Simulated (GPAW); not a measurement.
# MoRh (Pmma) in GPAW: a series of runs, part 2 of 2

GPAW 26.7.0. Earlier steps stand in the parts before.

## (4) Equation of state, LDA

Input file run.py:

```python
from ase import Atoms
from ase.eos import EquationOfState
from ase.io import Trajectory
from ase.units import GPa
from gpaw import GPAW, PW

atoms = Atoms(['Rh', 'Rh', 'Mo', 'Mo'],
              cell=[[4.41579102, 0.0, 0.0],
                    [0.0, 2.73491407, 0.0],
                    [0.0, 0.0, 4.8131627]],
              scaled_positions=[[0.25, 0.5, 0.32661583],
                                [0.75, 0.5, 0.67338417],
                                [0.25, 0.0, 0.82912603],
                                [0.75, 0.0, 0.17087397]],
              pbc=True)

traj = Trajectory('eos.traj', 'w')
volumes, energies = [], []
for x in [0.94, 0.96, 0.98, 1.0, 1.02, 1.04, 1.06]:
    a = atoms.copy()
    a.set_cell(atoms.cell * x**(1 / 3), scale_atoms=True)
    calc = GPAW(mode=PW(600),
                xc='LDA',
                kpts={'size': (4, 6, 4), 'gamma': True},
                occupations={'name': 'fermi-dirac', 'width': 0.05},
                nbands=51,
                convergence={'density': 1e-05, 'energy': 1e-05},
                maxiter=150,
                txt=f'eos-{x:.2f}.txt')
    a.calc = calc
    energies.append(a.get_potential_energy(force_consistent=True))
    volumes.append(a.get_volume())
    p = -a.get_stress()[:3].mean() / GPa
    calc.write(f'eos-{x:.2f}.gpw')
    traj.write(a)
    print(f'{x:.2f} {volumes[-1]:10.4f} A^3 {energies[-1]:14.6f} eV {p:9.3f} GPa', flush=True)

v0, e0, B = EquationOfState(volumes, energies, eos='birchmurnaghan').fit()
print(f'V0 = {v0:.4f} A^3, E0 = {e0:.6f} eV, B0 = {B / GPa:.2f} GPa')
```

Potentials or basis: the program's PAW data sets (release 1.2.1) made for this functional, pw.

On the command line:

```bash
OMP_NUM_THREADS=1 python run.py
```

Output:

```text
__  _  _
 | _ |_)|_||  |
 |__||  | ||/\| - 26.7.0

Input parameters:
  mode=PW(ecut=600.0),
  convergence={'density': 1e-05, 'energy': 1e-05},
  kpts=MonkhorstPack(size=(4, 6, 4), gamma=True),
  maxiter=150,
  nbands=51,
  occupations=Occupations(name='fermi-dirac', width=0.05),
  xc=XC(name='LDA')

Diagonalizing LCAO Hamiltonian
Converting LCAO to pw mode
   .----------.
  /|          |
 * |          |
 | |Mo    Rh  |
 | |          |
 | | Rh       |
 | .----------.
 |/      Mo  /
 *----------*

Atoms  # Å, Bohr magnetons
|   | symbol |        x |        y |        z |    initial magnetic moments |
|---|--------|----------|----------|----------|-----------------------------|
| 0 |     Rh | 1.089028 | 1.348976 | 1.550809 | ( 0.0000,  0.0000,  0.0000) |
| 1 |     Rh | 3.267083 | 1.348976 | 3.197303 | ( 0.0000,  0.0000,  0.0000) |
| 2 |     Mo | 1.089028 | 0.000000 | 3.936783 | ( 0.0000,  0.0000,  0.0000) |
| 3 |     Mo | 3.267083 | 0.000000 | 0.811329 | ( 0.0000,  0.0000,  0.0000) |

Unit cell  # Å
| periodic |        x |        y |        z |  lengths |    angles |
|----------|----------|----------|----------|----------|-----------|
|      yes | 4.356111 | 0.000000 | 0.000000 | 4.356111 | 90.000000 |
|      yes | 0.000000 | 2.697951 | 0.000000 | 2.697951 | 90.000000 |
|      yes | 0.000000 | 0.000000 | 4.748112 | 4.748112 | 90.000000 |

Number of symmetries: 4
Symmetry operations  # r_c * U_cc + t_c -> r_c
|   | kind |            matrix            |
|---|------|------------------------------|
| 0 |  E   |  1, 0, 0,  0, 1, 0,  0, 0, 1 |
| 1 |  σ   |  1, 0, 0,  0,-1, 0,  0, 0, 1 |
| 2 |  C2  | -1, 0, 0,  0, 1, 0,  0, 0,-1 |
| 3 |  i   | -1, 0, 0,  0,-1, 0,  0, 0,-1 |

BZ-sampling:
  Number of BZ points: 96
  Number of IBZ points: 40

  Monkhorst-Pack size: [4, 6, 4]
  Monkhorst-Pack shift: [0.125, 0.08333333333333333, 0.125]

K-points  # in reciprocal-cell coordinates
|     |                                coordinates |     weight |
|-----|--------------------------------------------|------------|
|   0 | (  0.00000000,   0.00000000,   0.00000000) | 0.01041667 |
|   1 | (  0.00000000,   0.00000000,   0.25000000) | 0.02083333 |
|   2 | (  0.00000000,   0.00000000,   0.50000000) | 0.01041667 |
|   3 | (  0.00000000,   0.16666667,   0.00000000) | 0.02083333 |
|   4 | (  0.00000000,   0.16666667,   0.25000000) | 0.04166667 |
|   5 | (  0.00000000,   0.16666667,   0.50000000) | 0.02083333 |
|   6 | (  0.00000000,   0.33333333,   0.00000000) | 0.02083333 |
|   7 | (  0.00000000,   0.33333333,   0.25000000) | 0.04166667 |
|   8 | (  0.00000000,   0.33333333,   0.50000000) | 0.02083333 |
|   9 | (  0.00000000,   0.50000000,   0.00000000) | 0.01041667 |
| ... |                                            |            |
|  39 | (  0.50000000,   0.50000000,   0.50000000) | 0.01041667 |

Plane wave coefficients: 1894
Cutoff: 600.0 eV

Spin-components: 1 (collinear spins)
Bands:           51
Projectors:      24
Spin-degeneracy: 2
Datatype:        complex128

Parallelization:
  kpt:    1
  domain: 1
  band:   1

Density:
  Valence electrons: 58.0
  Components: 1
  Grid points: [25 16 27]
  Charge: 0.0  # |e|

Potential:
  Grid points: [25 16 27]

species:
  Rh:
    name:    Rhodium
    Z:       45.0
    valence: 15
    core:    30
    charge:  0.0  # [|e|]
    compensation charges:
      type: gauss
      rc: 0.38  # [Å]
      lmax: 2
    cutoffs:
      filter: 2.48  # [Å]
      core: 2.35  # [Å]
    projectors
    | kind |    occ | energy [eV] | rcut [Å] |
    |------|--------|-------------|----------|
    |   5s |  1.000 |      -4.582 |    1.270 |
    |   4p |  6.000 |     -50.540 |    1.381 |
    |   5p |  0.000 |      -0.969 |    1.381 |
    |   4d |  8.000 |      -6.147 |    1.244 |
    |    s |        |      22.630 |    1.270 |
    |    d |        |      21.064 |    1.244 |

    Using partial waves for Rh as LCAO basis

  Mo:
    name:    Molybdenum
    Z:       42.0
    valence: 14
    core:    28
    charge:  0.0  # [|e|]
    compensation charges:
      type: gauss
      rc: 0.38  # [Å]
      lmax: 2
    cutoffs:
      filter: 2.16  # [Å]
      core: 1.42  # [Å]
    projectors
    | kind |    occ | energy [eV] | rcut [Å] |
    |------|--------|-------------|----------|
    |   4s |  2.000 |     -64.384 |    1.238 |
    |   5s |  1.000 |      -4.319 |    1.238 |
    |   4p |  6.000 |     -38.595 |    1.296 |
    |   5p |  0.000 |      -1.161 |    1.296 |
    |   4d |  5.000 |      -3.933 |    1.296 |
    |    d |        |      23.278 |    1.296 |

    Using partial waves for Mo as LCAO basis

Reference energy: -480057.886543  # eV

eigensolver:
  PPCG
  Converge bands: occupied
  niter=2

density mixing:
  MSR1-Mixer
  Pratt-step length: 0.05
  Maximum mixing coefficient: 0.75
  Old densities: 10
  SVD Regularization: 0.005
  Good broyden scale: 1.0
  Trust region scale: 1.0
  Backstep threshold: 4.0
  History deletion threshold: 6.0
  Fourier metric: weight=20.0, sigma=0.015

occupation numbers:
  Fermi-Dirac:
    width: 0.0500  # eV

poisson solver:
  ecut: 4800.0  # eV

xc functional:
  name: None

convergence criteria:
- Maximum integral of absolute [dens]ity change: 1e-05 electrons / valence electron
- Maximum [total energy] change in last 3 cyles: 1e-05 eV / valence electron
- Maximum integral of absolute [eigenst]ate change: 4e-08 eV^2 / valence electron
maximum number of iterations: 150

SCF iterations
|iter     | |      energy | eigst |  dens |
|---------|-|-------------|-------|-------|
|iter:   1| |  -46.875576 | +0.44 |       |
|iter:   2| |  -46.405838 | -1.58 | -1.06 |
|iter:   3| |  -47.875841 | -0.73 | -1.08 |
|iter:   4| |  -46.190165 | -0.91 | -1.02 |
|iter:   5| |  -43.606689 | -1.66 | -1.05 |
|iter:   6| |  -43.561446 | -3.23 | -1.96 |
|iter:   7| |  -43.558517 | -3.70 | -2.42 |
|iter:   8| |  -43.557733 | -4.53 | -2.81 |
|iter:   9| |  -43.557758 | -5.58 | -3.68 |
|iter:  10| |  -43.557766c| -6.20 | -4.04 |
|iter:  11| |  -43.557766c| -7.03 | -4.54 |
|iter:  12| |  -43.557767c| -7.75c| -4.93 |
|iter:  13| |  -43.557767c| -7.93c| -5.27c|

Converged in 13 steps
Energy contributions relative to reference atoms: (reference = -480057.886543)

Energy contributions:
  Kinetic:         -22.918021
  Coulomb:           9.332982
  Zero:             -0.750919
  External:          0.000000
  Xc:              -29.209446
  Entropy:          -0.024725
  Spinorbit:         0.000000
  ----------------------------
  Free energy:     -43.570129
  Extrapolated:    -43.557767

dipole moment: (0.000002, -20.222671, 0.000002)  # |e|*Ang

Fermi level: 13.136
Eigenvalues  # (at kpt = [0.000, 0.000, 0.000])
| band index |      eig [eV] | occ [0-2] |
|------------|---------------|-----------|
|          0 |       -47.644 |     2.000 |
|        ... |               |           |
|         22 |        10.832 |     2.000 |
|         23 |        11.275 |     2.000 |
|         24 |        11.465 |     2.000 |
|         25 |        11.652 |     2.000 |
|         26 |        11.787 |     2.000 |
|         27 |        12.202 |     2.000 |
[... 8 lines left out ...]
|         36 |        18.009 |     0.000 |
|         37 |        19.872 |     0.000 |
|        ... |               |           |
|         50 |        36.832 |     0.000 |

No gap
No difference between direct/indirect transitions

Stress tensor  # eV/Ang^3
|         x |        y |         z |
|-----------|----------|-----------|
| -0.014778 | 0.000000 |  0.000000 |
|  0.000000 | 0.005485 |  0.000000 |
|  0.000000 | 0.000000 | -0.000844 |

# Writing to eos-0.96.gpw (mode='')
```

What came out:

| Quantity | Value |
| --- | --- |
| Equilibrium volume | 13.98 Å³/atom |
| Bulk modulus at fixed shape and positions | 310 GPa |
| Pressure derivative of the bulk modulus | 4.7 |

Energy against volume, from the lowest point:
| volume (Å³/atom) | energy (meV/atom) |
| --- | --- |
| 13.660 | 7.30 |
| 13.951 | 0.00 |
| 14.241 | 4.55 |
| 14.532 | 19.61 |
| 14.823 | 44.05 |
| 15.113 | 76.81 |
| 15.404 | 116.96 |

Caveat: the k mesh is coarse (spacing up to 0.38 Å⁻¹), so the values aren't converged; the cell was scaled at fixed shape and fractional positions, which overstates the stiffness of a crystal with free parameters, most of all of layers and chains.

## (5) The runs side by side

```tsv
task	level	potentials or basis	band path	band points	pressure (GPa)	largest force (eV/Å)
band structure	PBEsol	PAW data sets generated in the run's folder for this functional, pw	GXSYGZURTZ,YT,UX,SR	100	-5.0	0.08
band structure	LDA	the program's PAW data sets (release 1.2.1) made for this functional, pw	GXSYGZURTZ,YT,UX,SR	100	-11.1	0.11
equation of state	LDA	the program's PAW data sets (release 1.2.1) made for this functional, pw	-	-	-	-
```

Alike in all rows: no spin polarisation; cell as given; k mesh 4 × 6 × 4; cutoff (eV) 600; smearing fermi-dirac 0.05 eV; the mesh is coarse, so values aren't converged.

Caveats: all runs use coarse meshes; the cell was scaled at fixed shape and fractional positions, which overstates the stiffness of a crystal with free parameters, most of all of layers and chains (some runs).

Absolute energies hang on the potentials; compare differences alone.
